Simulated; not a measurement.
# CHClGa (quartet): correlated methods under varied settings at a displaced geometry (v2)

What do other methods and options give for CHClGa (quartet) at this geometry, and how long do they take?

Method: the settings change from run to run; program: unnamed code, Gaussian basis.

31 further runs of the same task are left out: 3 for a known fault of the program, 15 that didn't finish, 13 set aside as unsound or not needed.

## Step 1: The system

The geometry is a PBE0/def2-TZVP stationary point (not a proven minimum) with its atoms shifted at random (size 0.100 Å). No spin-orbit coupling is included. The filled d shell of Ga may be among the frozen orbitals whatever the setting's name suggests; the logs give the count.

4 atoms, charge 0, spin multiplicity 4.

Atoms are counted from 1 here; the program's logs count them from 0.

Bond lengths: C1–Ga2 1.941 Å, Ga2–Cl3 2.154 Å, Ga2–H4 1.479 Å. Angles: C1–Ga2–Cl3 114.0°, C1–Ga2–H4 121.7°, Cl3–Ga2–H4 122.6°.

## Step 2: HF/cc-pVDZ

The input, in.yaml:

```yaml
crystal:
  periodic: [false, false, false]
  atoms:
    - {symbol: C, position_ang: [0.123775, -1.188200, 1.720998]}
    - {symbol: Ga, position_ang: [-0.041099, 0.307659, 0.495236]}
    - {symbol: Cl, position_ang: [0.035521, -0.251003, -1.583987]}
    - {symbol: H, position_ang: [0.118630, 1.705454, 0.949831]}
basis:
  gaussian: {orbitals: cc-pVDZ}
magnetization: {spin_polarized: false, initial_magnetization: 3}
hamiltonian: {xc: hf}
accuracy: high
output: {orbitals: {seedname: orbitals}}
```

Started as:

```
dft run in.yaml --threads 1 --pin off --events-out ev --progress --plain --max-ram 2393MiB
```

Output:

```text
Functional definition: HF
  name "HF"
  cite "Fock, Z. Phys. 61, 126 (1930) doi:10.1007/BF01340294"
  parent pbe
  exchange = exact_x
  correlation = 0
1396 factors; integrals over basis functions are off by at most 4.4e-9 eV
mean field evaluation 1: about -65879.0540 eV, gradient 1.5e1 eV
mean field evaluation 2: about -65879.0654 eV, gradient 1.5e1 eV
mean field evaluation 4: about -65881.0521 eV, gradient 2.5e0 eV
mean field evaluation 8: about -65881.2009 eV, gradient 2.4e-1 eV
mean field evaluation 16: about -65804.6400 eV, gradient 1.8e2 eV
mean field -65881.20208510 eV, -2421.0895207449 hartree, gradient 1.9e-8 eV, S^2 3.750000; 0 other end points of the search recorded, 0 dependent functions left out
reference -65881.20208510 eV, -2421.0895207449 hartree; 29, 26 occupied and 35, 38 virtual orbitals, 1396 factors
Total energy: -65881.20208510 eV, -2421.0895207449 hartree
```

Wall time 2.7 s (1 thread of Arm Neoverse V1, shared host).

## Step 3: HF/cc-pVDZ

Edit in.yaml of step 2 so:

```diff
@@ -11,3 +11,2 @@
 hamiltonian: {xc: hf}
-accuracy: high
 output: {orbitals: {seedname: orbitals}}
```

Same command.

Output:

```text
Functional definition: HF
  name "HF"
  cite "Fock, Z. Phys. 61, 126 (1930) doi:10.1007/BF01340294"
  parent pbe
  exchange = exact_x
  correlation = 0
694 factors; integrals over basis functions are off by at most 6.8e-4 eV
mean field evaluation 1: about -65879.0421 eV, gradient 1.5e1 eV
mean field evaluation 2: about -65879.0642 eV, gradient 1.5e1 eV
mean field evaluation 4: about -65881.0474 eV, gradient 2.5e0 eV
mean field evaluation 8: about -65881.1943 eV, gradient 5.8e-1 eV
mean field evaluation 16: about -65804.5070 eV, gradient 1.8e2 eV
mean field -65881.20177017 eV, -2421.0895091715 hartree, gradient 3.8e-5 eV, S^2 3.750000; 0 other end points of the search recorded, 0 dependent functions left out
reference -65881.20177017 eV, -2421.0895091715 hartree; 29, 26 occupied and 35, 38 virtual orbitals, 694 factors
Total energy: -65881.20177017 eV, -2421.0895091715 hartree
```

Wall time 1.2 s (1 thread of Arm Neoverse V1, shared host).

## Step 4: CISD/STO-3G

Edit in.yaml of step 3 so:

```diff
@@ -8,5 +8,6 @@
 basis:
-  gaussian: {orbitals: cc-pVDZ}
+  gaussian: {orbitals: STO-3G}
 magnetization: {spin_polarized: false, initial_magnetization: 3}
-hamiltonian: {xc: hf}
-output: {orbitals: {seedname: orbitals}}
+hamiltonian: {pseudopotentials: {relativity: scalar}}
+correlation: {active_space: {ras: {orbitals: [11, 3, 4], electrons: 25, max_holes: 2, max_particles: 2}, fixed_orbitals: true}}
+output: {forces: true}
```

Same command.

Output:

```text
Functional definition: HF
  name "HF"
  cite "Fock, Z. Phys. 61, 126 (1930) doi:10.1007/BF01340294"
  parent pbe
  exchange = exact_x
  correlation = 0
354 factors; integrals over basis functions are off by at most 4.5e-5 eV
mean field evaluation 1: about -65549.2670 eV, gradient 3.8e1 eV
mean field evaluation 2: about -65549.2928 eV, gradient 3.8e1 eV
mean field evaluation 4: about -65553.8852 eV, gradient 1.6e1 eV
mean field evaluation 8: about -65554.7738 eV, gradient 1.6e1 eV
mean field evaluation 16: about -65557.2865 eV, gradient 1.8e-1 eV
mean field evaluation 32: about -65557.2926 eV, gradient 2.3e-1 eV
mean field evaluation 64: about -65557.0774 eV, gradient 5.3e-3 eV
mean field evaluation 96: about -65557.2339 eV, gradient 6.5e-2 eV
mean field -65557.29450231 eV, -2409.1861366296 hartree, gradient 1.9e-6 eV, S^2 3.750000; 13 other end points of the search recorded, 0 dependent functions left out
reference -65557.29450231 eV, -2409.1861366296 hartree; 29, 26 occupied and 4, 7 virtual orbitals, 354 factors
state -65559.71604501 eV, -2409.2751266827 hartree
the calculation of the forces begins
Total energy: -65559.71604501 eV, -2409.2751266827 hartree
Relativity: scalar
Atom 0 at     0.123775    -1.188200     1.720998 Å, force     0.328674     0.377377    -0.245676 eV/Å
Atom 1 at    -0.041099     0.307659     0.495236 Å, force    -1.438776    -1.388615     1.826544 eV/Å
Atom 2 at     0.035521    -0.251003    -1.583987 Å, force     0.432022     0.107337    -1.274011 eV/Å
Atom 3 at     0.118630     1.705454     0.949831 Å, force     0.678081     0.903901    -0.306857 eV/Å
Dipole moment:     0.074534     0.210795     0.369062 e Å
```

Run time: 5 s. Hardware: 1 thread of Arm Neoverse V1, shared host.

From the report: 26,145 determinants.

## Step 5: MP2 on ROHF/6-31G

The input, in.yaml:

```yaml
crystal:
  periodic: [false, false, false]
  atoms:
    - {symbol: C, position_ang: [0.123775, -1.188200, 1.720998]}
    - {symbol: Ga, position_ang: [-0.041099, 0.307659, 0.495236]}
    - {symbol: Cl, position_ang: [0.035521, -0.251003, -1.583987]}
    - {symbol: H, position_ang: [0.118630, 1.705454, 0.949831]}
basis:
  gaussian: {orbitals: 6-31G}
magnetization: {spin_polarized: false, initial_magnetization: 3}
correlation: {method: mp2, electrons: outside_noble_gas}
```

Launched as before.

Output:

```text
Functional definition: HF
  name "HF"
  cite "Fock, Z. Phys. 61, 126 (1930) doi:10.1007/BF01340294"
  parent pbe
  exchange = exact_x
  correlation = 0
553 factors; integrals over basis functions are off by at most 6.3e-4 eV
mean field evaluation 1: about -65869.5392 eV, gradient 1.5e1 eV
mean field evaluation 2: about -65869.5938 eV, gradient 1.5e1 eV
mean field evaluation 4: about -65871.6185 eV, gradient 2.9e0 eV
mean field evaluation 8: about -65871.7813 eV, gradient 4.6e-1 eV
mean field evaluation 16: about -65871.7848 eV, gradient 3.0e-6 eV
mean field -65871.78476607 eV, -2420.7434406538 hartree, gradient 3.0e-6 eV, S^2 3.750000; 0 other end points of the search recorded, 0 dependent functions left out
20 core orbitals not correlated: weight in the atoms' cores, before any rotation towards them, 0.975 or more for the frozen orbitals, at most 0.027 for the correlated occupied ones
reference -65871.78476607 eV, -2420.7434406538 hartree; 9, 6 occupied and 24, 27 virtual orbitals, 553 factors
second order -2.76202170 eV of doubles, -0.02592807 eV of singles
Total energy: -65874.57271584 eV, -2420.8458959182 hartree
```

Wall time 1.1 s (1 thread of Arm Neoverse V1, shared host).

## Step 6: BCCD(T) on ROHF/6-31G

Edit in.yaml of step 5 so:

```diff
@@ -10,2 +10,4 @@
 magnetization: {spin_polarized: false, initial_magnetization: 3}
-correlation: {method: mp2, electrons: outside_noble_gas}
+correlation: {method: bccd_t, electrons: outside_noble_gas}
+accuracy: high
+output: {forces: true}
```

The command is unchanged.

Output:

```text
Functional definition: HF
  name "HF"
  cite "Fock, Z. Phys. 61, 126 (1930) doi:10.1007/BF01340294"
  parent pbe
  exchange = exact_x
  correlation = 0
1040 factors; integrals over basis functions are off by at most 5.4e-9 eV
mean field evaluation 1: about -65869.5369 eV, gradient 1.5e1 eV
mean field evaluation 2: about -65869.5928 eV, gradient 1.5e1 eV
mean field evaluation 4: about -65871.6244 eV, gradient 2.9e0 eV
mean field evaluation 8: about -65871.7818 eV, gradient 4.7e-1 eV
mean field evaluation 16: about -65871.7854 eV, gradient 6.9e-8 eV
mean field -65871.78535249 eV, -2420.7434622042 hartree, gradient 6.9e-8 eV, S^2 3.750000; 0 other end points of the search recorded, 0 dependent functions left out
mean field evaluation 32: about -65871.8258 eV, gradient 2.0e-1 eV
20 core orbitals not correlated: weight in the atoms' cores, before any rotation towards them, 0.975 or more for the frozen orbitals, at most 0.027 for the correlated occupied ones
reference -65871.78535249 eV, -2420.7434622042 hartree; 9, 6 occupied and 24, 27 virtual orbitals, 1040 factors
second order -2.76206229 eV of doubles, -0.02592725 eV of singles
cycle   1  -3.21100469 eV  change   -4.2e-1 eV  update   6.9e-2
cycle   2  -3.37990406 eV  change   -1.7e-1 eV  update   2.7e-2
cycle   3  -3.42425293 eV  change   -4.4e-2 eV  update   1.4e-2
cycle   4  -3.42222087 eV  change    2.0e-3 eV  update   6.2e-3
cycle   5  -3.42153874 eV  change    6.8e-4 eV  update   2.5e-3
cycle   6  -3.42214228 eV  change   -6.0e-4 eV  update   9.0e-4
cycle   7  -3.42200052 eV  change    1.4e-4 eV  update   3.4e-4
cycle   8  -3.42207404 eV  change   -7.4e-5 eV  update   1.2e-4
cycle   9  -3.42209005 eV  change   -1.6e-5 eV  update   5.4e-5
cycle  10  -3.42206450 eV  change    2.6e-5 eV  update   2.1e-5
cycle  11  -3.42206132 eV  change    3.2e-6 eV  update   9.0e-6
cycle  12  -3.42205949 eV  change    1.8e-6 eV  update   3.6e-6
cycle  13  -3.42206049 eV  change   -1.0e-6 eV  update   1.7e-6
cycle  14  -3.42205977 eV  change    7.3e-7 eV  update   7.9e-7
cycle  15  -3.42205962 eV  change    1.5e-7 eV  update   3.0e-7
cycle  16  -3.42205961 eV  change    6.7e-9 eV  update   1.3e-7
cycle  17  -3.42205967 eV  change   -5.7e-8 eV  update   6.3e-8
cycle  18  -3.42205970 eV  change   -3.2e-8 eV  update   3.2e-8
cycle  19  -3.42205971 eV  change   -9.4e-9 eV  update   2.0e-8
cycle  20  -3.42205976 eV  change   -4.6e-8 eV  update   6.1e-8
cycle  21  -3.42205977 eV  change   -1.3e-8 eV  update   2.1e-8
cycle  22  -3.42205977 eV  change   8.1e-10 eV  update   7.4e-9
cycle  23  -3.42205977 eV  change   1.7e-10 eV  update   3.2e-9
cycle  24  -3.42205977 eV  change   6.3e-10 eV  update   1.3e-9
perturbative correction -0.09115357 eV, -0.0033498318 hartree
the calculation of the forces begins
Total energy: -65875.29856582 eV, -2420.8725704129 hartree
Atom 0 at     0.123775    -1.188200     1.720998 Å, force    -0.130062    -0.378601     0.287504 eV/Å
Atom 1 at    -0.041099     0.307659     0.495236 Å, force     0.268468    -0.986562     0.654299 eV/Å
Atom 2 at     0.035521    -0.251003    -1.583987 Å, force    -0.090862    -0.279436    -1.334593 eV/Å
Atom 3 at     0.118630     1.705454     0.949831 Å, force    -0.047544     1.644598     0.392790 eV/Å
Dipole moment:    -0.104689     0.296349     0.401939 e Å
```

Wall time 15 s (1 thread of Arm Neoverse V1, shared host).

From the report: correlation -3.5132 eV; largest double amplitude 0.03.

## Step 7: CCSD(T) on UHF/cc-pVDZ

The input, in.yaml:

```yaml
crystal:
  periodic: [false, false, false]
  atoms:
    - {symbol: C, position_ang: [0.123775, -1.188200, 1.720998]}
    - {symbol: Ga, position_ang: [-0.041099, 0.307659, 0.495236]}
    - {symbol: Cl, position_ang: [0.035521, -0.251003, -1.583987]}
    - {symbol: H, position_ang: [0.118630, 1.705454, 0.949831]}
basis:
  gaussian: {orbitals: cc-pVDZ}
magnetization: {spin_polarized: true, initial_magnetization: 3}
correlation: {method: ccsd_t, electrons: valence}
scf: {lower_state_search: off}
```

The command is unchanged.

Output:

```text
Functional definition: HF
  name "HF"
  cite "Fock, Z. Phys. 61, 126 (1930) doi:10.1007/BF01340294"
  parent pbe
  exchange = exact_x
  correlation = 0
these checks for a lower state are left out or cut short: stability, starts, cluster_reference, orbital_swaps, neighbouring_geometries, increment
694 factors; integrals over basis functions are off by at most 6.8e-4 eV
mean field evaluation 1: about -65879.2849 eV, gradient 1.1e1 eV
mean field evaluation 2: about -65879.3122 eV, gradient 1.1e1 eV
mean field evaluation 4: about -65881.0285 eV, gradient 2.5e0 eV
mean field evaluation 8: about -65881.2500 eV, gradient 1.2e-1 eV
mean field -65881.25031243 eV, -2421.0912930665 hartree, gradient 2.3e-6 eV, S^2 3.754705; 0 other end points of the search recorded, 0 dependent functions left out
15 core orbitals not correlated: weight in the atoms' cores, before any rotation towards them, 1.000 or more for the frozen orbitals, at most 0.000 for the correlated occupied ones
reference -65881.25031243 eV, -2421.0912930665 hartree; 14, 11 occupied and 35, 38 virtual orbitals, 694 factors
second order -7.26520911 eV of doubles, -0.00000000 eV of singles
cycle   1  -7.95829677 eV  change   -6.9e-1 eV  update   7.3e-2
cycle   2  -8.22071715 eV  change   -2.6e-1 eV  update   2.9e-2
cycle   3  -8.27905488 eV  change   -5.8e-2 eV  update   1.7e-2
cycle   4  -8.28255666 eV  change   -3.5e-3 eV  update   7.9e-3
cycle   5  -8.28387930 eV  change   -1.3e-3 eV  update   2.7e-3
cycle   6  -8.28460033 eV  change   -7.2e-4 eV  update   1.1e-3
cycle   7  -8.28493565 eV  change   -3.4e-4 eV  update   4.3e-4
cycle   8  -8.28495113 eV  change   -1.5e-5 eV  update   1.6e-4
cycle   9  -8.28492544 eV  change    2.6e-5 eV  update   6.9e-5
cycle  10  -8.28491054 eV  change    1.5e-5 eV  update   2.2e-5
perturbative correction -0.21676525 eV, -0.0079659761 hartree
Total energy: -65889.75198822 eV, -2421.4037238892 hartree
Checks for a lower state left out: stability, starts, cluster_reference, orbital_swaps, neighbouring_geometries, increment
```

Run time: 6 s. Hardware: 1 thread of Arm Neoverse V1, shared host.

From the report: ⟨S²⟩ of the determinant 3.755 (pure quartet: 3.75); correlation -8.5017 eV; T1 0.016; largest double amplitude 0.03.

## Step 8: NEVPT4(SD)(3,6)/STO-3G

The input, in.yaml:

```yaml
crystal:
  periodic: [false, false, false]
  atoms:
    - {symbol: C, position_ang: [0.123775, -1.188200, 1.720998]}
    - {symbol: Ga, position_ang: [-0.041099, 0.307659, 0.495236]}
    - {symbol: Cl, position_ang: [0.035521, -0.251003, -1.583987]}
    - {symbol: H, position_ang: [0.118630, 1.705454, 0.949831]}
basis:
  gaussian: {orbitals: STO-3G}
magnetization: {spin_polarized: false, initial_magnetization: 3}
correlation: {method: fic_nevpt4_sd, electrons: outside_noble_gas, active_space: {window: {electrons: 3, orbitals: 6}, states: [{multiplicity: 4, weights: [1, 1]}]}}
```

Same command.

Output:

```text
Functional definition: HF
  name "HF"
  cite "Fock, Z. Phys. 61, 126 (1930) doi:10.1007/BF01340294"
  parent pbe
  exchange = exact_x
  correlation = 0
508 factors; integrals over basis functions are off by at most 4.1e-8 eV
mean field evaluation 1: about -65118.7817 eV, gradient 4.0e1 eV
mean field evaluation 2: about -65118.8105 eV, gradient 4.0e1 eV
mean field evaluation 4: about -65123.5693 eV, gradient 1.9e1 eV
mean field evaluation 8: about -65121.5916 eV, gradient 2.1e1 eV
mean field evaluation 16: about -65127.4612 eV, gradient 3.7e-1 eV
mean field evaluation 32: about -65127.4304 eV, gradient 9.9e-1 eV
mean field evaluation 64: about -65127.2659 eV, gradient 2.8e-5 eV
mean field evaluation 96: about -65127.4592 eV, gradient 8.0e-2 eV
mean field -65127.46238418 eV, -2393.3900976393 hartree, gradient 3.0e-6 eV, S^2 3.750000; 13 other end points of the search recorded, 0 dependent functions left out
reference -65127.46238418 eV, -2393.3900976393 hartree; 29, 26 occupied and 4, 7 virtual orbitals, 508 factors
state -65127.51234419 eV, -2393.3919336354 hartree
state -65126.35128187 eV, -2393.3492653821 hartree
state -65127.51234419 eV, -2393.3919336354 hartree; corrected -65129.51828538 eV, -2393.4656506146 hartree
state -65126.35128187 eV, -2393.3492653821 hartree; corrected -65128.17781891 eV, -2393.4163893805 hartree
Total energy: -65128.84805214 eV, -2393.4410199975 hartree
```

Run time: 4.7 s. Hardware: 1 thread of Arm Neoverse V1, shared host.

From the report: 20 determinants; active occupations (of the averaged states) 1.00, 1.00, 0.50, 0.50, 0.00, 0.00.

## Step 9: HF/6-31G*

The input, in.yaml:

```yaml
crystal:
  periodic: [false, false, false]
  atoms:
    - {symbol: C, position_ang: [0.123775, -1.188200, 1.720998]}
    - {symbol: Ga, position_ang: [-0.041099, 0.307659, 0.495236]}
    - {symbol: Cl, position_ang: [0.035521, -0.251003, -1.583987]}
    - {symbol: H, position_ang: [0.118630, 1.705454, 0.949831]}
basis:
  gaussian: {orbitals: "6-31G*"}
magnetization: {spin_polarized: false, initial_magnetization: 3}
hamiltonian: {xc: hf}
output: {orbitals: {seedname: orbitals}}
```

The command is unchanged.

Output:

```text
Functional definition: HF
  name "HF"
  cite "Fock, Z. Phys. 61, 126 (1930) doi:10.1007/BF01340294"
  parent pbe
  exchange = exact_x
  correlation = 0
649 factors; integrals over basis functions are off by at most 5.0e-4 eV
mean field evaluation 1: about -65871.4438 eV, gradient 1.5e1 eV
mean field evaluation 2: about -65871.4809 eV, gradient 1.5e1 eV
mean field evaluation 4: about -65873.4912 eV, gradient 3.1e0 eV
mean field evaluation 8: about -65873.6562 eV, gradient 7.1e-1 eV
mean field evaluation 16: about -65799.7700 eV, gradient 1.7e2 eV
mean field -65873.66822210 eV, -2420.8126563863 hartree, gradient 5.0e-5 eV, S^2 3.750000; 0 other end points of the search recorded, 0 dependent functions left out
reference -65873.66822210 eV, -2420.8126563863 hartree; 29, 26 occupied and 42, 45 virtual orbitals, 649 factors
Total energy: -65873.66822210 eV, -2420.8126563863 hartree
```

Run time: 1.2 s. Hardware: 1 thread of Arm Neoverse V1, shared host.

## Step 10: CASCI(9,8)/STO-3G

Edit in.yaml of step 9 so:

```diff
@@ -8,5 +8,4 @@
 basis:
-  gaussian: {orbitals: "6-31G*"}
+  gaussian: {orbitals: STO-3G}
 magnetization: {spin_polarized: false, initial_magnetization: 3}
-hamiltonian: {xc: hf}
-output: {orbitals: {seedname: orbitals}}
+correlation: {active_space: {window: {electrons: 9, orbitals: 8}, fixed_orbitals: true}}
```

The command is unchanged.

Output:

```text
Functional definition: HF
  name "HF"
  cite "Fock, Z. Phys. 61, 126 (1930) doi:10.1007/BF01340294"
  parent pbe
  exchange = exact_x
  correlation = 0
354 factors; integrals over basis functions are off by at most 4.5e-5 eV
mean field evaluation 1: about -65118.7819 eV, gradient 4.0e1 eV
mean field evaluation 2: about -65118.8077 eV, gradient 4.0e1 eV
mean field evaluation 4: about -65123.5663 eV, gradient 1.9e1 eV
mean field evaluation 8: about -65121.6145 eV, gradient 2.1e1 eV
mean field evaluation 16: about -65127.4609 eV, gradient 3.7e-1 eV
mean field evaluation 32: about -65127.4302 eV, gradient 9.9e-1 eV
mean field evaluation 64: about -65127.2658 eV, gradient 2.7e-5 eV
mean field evaluation 96: about -65127.4585 eV, gradient 8.0e-2 eV
mean field -65127.46219114 eV, -2393.3900905448 hartree, gradient 3.4e-6 eV, S^2 3.750000; 13 other end points of the search recorded, 0 dependent functions left out
reference -65127.46219114 eV, -2393.3900905448 hartree; 29, 26 occupied and 4, 7 virtual orbitals, 354 factors
state -65128.27844457 eV, -2393.4200873054 hartree
Total energy: -65128.27844457 eV, -2393.4200873054 hartree
```

Wall time 2.8 s (1 thread of Arm Neoverse V1, shared host).

From the report: 1,568 determinants; active occupations 2.00, 2.00, 1.74, 1.01, 1.00, 1.00, 0.25, 0.01.

## Step 11: The runs in one table

Where basis and cores are those of an earlier UCCSDT(Q)/cc-pVDZ run (-65889.1899 eV), and the state is the same kind, the miss against it is given.

| level | correlated | functions | energy (eV) | from UCCSDT(Q) (meV) | time |
| --- | --- | --- | --- | --- | --- |
| HF/cc-pVDZ |  | 64 | -65881.2021 | 7987.8 | 2.7 s |
| HF/cc-pVDZ |  | 64 | -65881.2018 | 7988.1 | 1.2 s |
| CISD/STO-3G (relativity set) | valence | 33 | -65559.7160 |  | 5 s |
| MP2 on ROHF/6-31G | outside noble gas | 53 | -65874.5727 |  | 1.1 s |
| BCCD(T) on ROHF/6-31G | outside noble gas | 53 | -65875.2986 |  | 15 s |
| CCSD(T) on UHF/cc-pVDZ | valence | 64 | -65889.7520 |  | 6 s |
| NEVPT4(SD)(3,6)/STO-3G (mean of several states) | outside noble gas | 33 | -65128.8481 |  | 4.7 s |
| HF/6-31G* |  | 71 | -65873.6682 |  | 1.2 s |
| CASCI(9,8)/STO-3G |  | 33 | -65128.2784 |  | 2.8 s |

## Step 12: What came out

| quantity | value |
| --- | --- |
| runs | 9 |
| quickest | MP2 on ROHF/6-31G, 1.1 s |
| slowest | BCCD(T) on ROHF/6-31G, 15 s |

Total energies in different bases, with other cores or another treatment of relativity can't be set against each other. BCCD(T) on ROHF/6-31G took 13 times as long as MP2 on ROHF/6-31G; the jobs differ in more than the method. Hartree-Fock, CASSCF and CASCI lack dynamic correlation by design.
